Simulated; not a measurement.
# Ionisation of Se: one atom, several choices of exchange strength α

How much does the choice of exchange strength α matter for taking an electron from Se? Both Se ([Ar] 3d10 4s2 4p4) and Se⁺ ([Ar] 3d10 4s2 4p3) are run for each choice.

Program: a radial shooting solver on a logarithmic mesh, Libxc functionals. Level of theory: scalar-relativistic Kohn-Sham, spin-polarised, spherical densities, point nucleus; open shells are filled with parallel spins first. These are calculated values, not measurements, unless marked.

## Step 1: What is computed

```
element       : selenium (Z = 34)
charge        : 0
electrons     : 34
configuration : [Ar] 3d10 4s2 4p4
ion           : Se⁺, [Ar] 3d10 4s2 4p3
choices       : α = 0.607; α = 0.667; α = 0.668; α = 0.731; α = 0.871
```

Outer shells as boxes (Hund's rule):

Se
```
[Ar] core
3d [↑↓][↑↓][↑↓][↑↓][↑↓]
4s [↑↓]
4p [↑↓][↑ ][↑ ]
```

Se⁺
```
[Ar] core
3d [↑↓][↑↓][↑↓][↑↓][↑↓]
4s [↑↓]
4p [↑ ][↑ ][↑ ]
```

## Step 2: α = 0.607: Se

The run's settings:

```text
Z 34
configuration [Ar] 3d10 4s2 4p4
relativity scalar-relativistic
functional xalpha 0.607
spin polarised
nucleus point
c 137.035999084
```

## Step 3: α = 0.607: Se⁺

The run's settings:

```text
Z 34
configuration [Ar] 3d10 4s2 4p3
relativity scalar-relativistic
functional xalpha 0.607
spin polarised
nucleus point
c 137.035999084
```

## Step 4: α = 0.667: Se

The run's settings:

```text
Z 34
configuration [Ar] 3d10 4s2 4p4
relativity scalar-relativistic
functional xalpha 0.667
spin polarised
nucleus point
c 137.035999084
```

## Step 5: α = 0.667: Se⁺

The run's settings:

```text
Z 34
configuration [Ar] 3d10 4s2 4p3
relativity scalar-relativistic
functional xalpha 0.667
spin polarised
nucleus point
c 137.035999084
```

## Step 6: α = 0.668: Se

The run's settings:

```text
Z 34
configuration [Ar] 3d10 4s2 4p4
relativity scalar-relativistic
functional xalpha 0.668
spin polarised
nucleus point
c 137.035999084
```

## Step 7: α = 0.668: Se⁺

The run's settings:

```text
Z 34
configuration [Ar] 3d10 4s2 4p3
relativity scalar-relativistic
functional xalpha 0.668
spin polarised
nucleus point
c 137.035999084
```

## Step 8: α = 0.731: Se

The run's settings:

```text
Z 34
configuration [Ar] 3d10 4s2 4p4
relativity scalar-relativistic
functional xalpha 0.731
spin polarised
nucleus point
c 137.035999084
```

## Step 9: α = 0.731: Se⁺

The run's settings:

```text
Z 34
configuration [Ar] 3d10 4s2 4p3
relativity scalar-relativistic
functional xalpha 0.731
spin polarised
nucleus point
c 137.035999084
```

## Step 10: α = 0.871: Se

The run's settings:

```text
Z 34
configuration [Ar] 3d10 4s2 4p4
relativity scalar-relativistic
functional xalpha 0.871
spin polarised
nucleus point
c 137.035999084
```

## Step 11: α = 0.871: Se⁺

The run's settings:

```text
Z 34
configuration [Ar] 3d10 4s2 4p3
relativity scalar-relativistic
functional xalpha 0.871
spin polarised
nucleus point
c 137.035999084
```

What does the calculation give? Wanted: for each run, exchange strength α; E(Se); Δ-SCF; −ε(HOMO); <r> HOMO; error.

**Answer**, as computed:

```csv
exchange strength α,E(Se) (hartree),Δ-SCF (eV),−ε(HOMO) (eV),<r> HOMO (bohr),error (eV)
α = 0.607,-2416.47082,7.804,4.067,2.429,-1.95
α = 0.667,-2423.80239,8.247,4.480,2.387,-1.51
α = 0.668,-2423.92477,8.255,4.487,2.386,-1.50
α = 0.731,-2431.64711,8.736,4.940,2.344,-1.02
α = 0.871,-2448.89500,9.859,6.014,2.257,+0.11
```

The NIST Atomic Spectra Database lists 9.752 eV (measured). The smallest miss is that of α = 0.871 (+0.11 eV), the largest that of α = 0.607 (-1.95 eV). The ionisation energies span 2.06 eV, the total energies of Se 882 eV: most of the change in the total cancels in the difference. α = 2/3 is LDA exchange; there is no correlation term. The tabulated value is met near α = 0.86. Open shells are spherical and high-spin; term and fine-structure splittings are not resolved.

**Sources of the measured values.**

From NIST Atomic Spectra Database: ionisation energy of Se 9.75237 eV.

Run times: 10 timed runs behind this needed 0.22 to 0.24 s of wall time each (median 0.23 s), on one thread (processor not recorded).
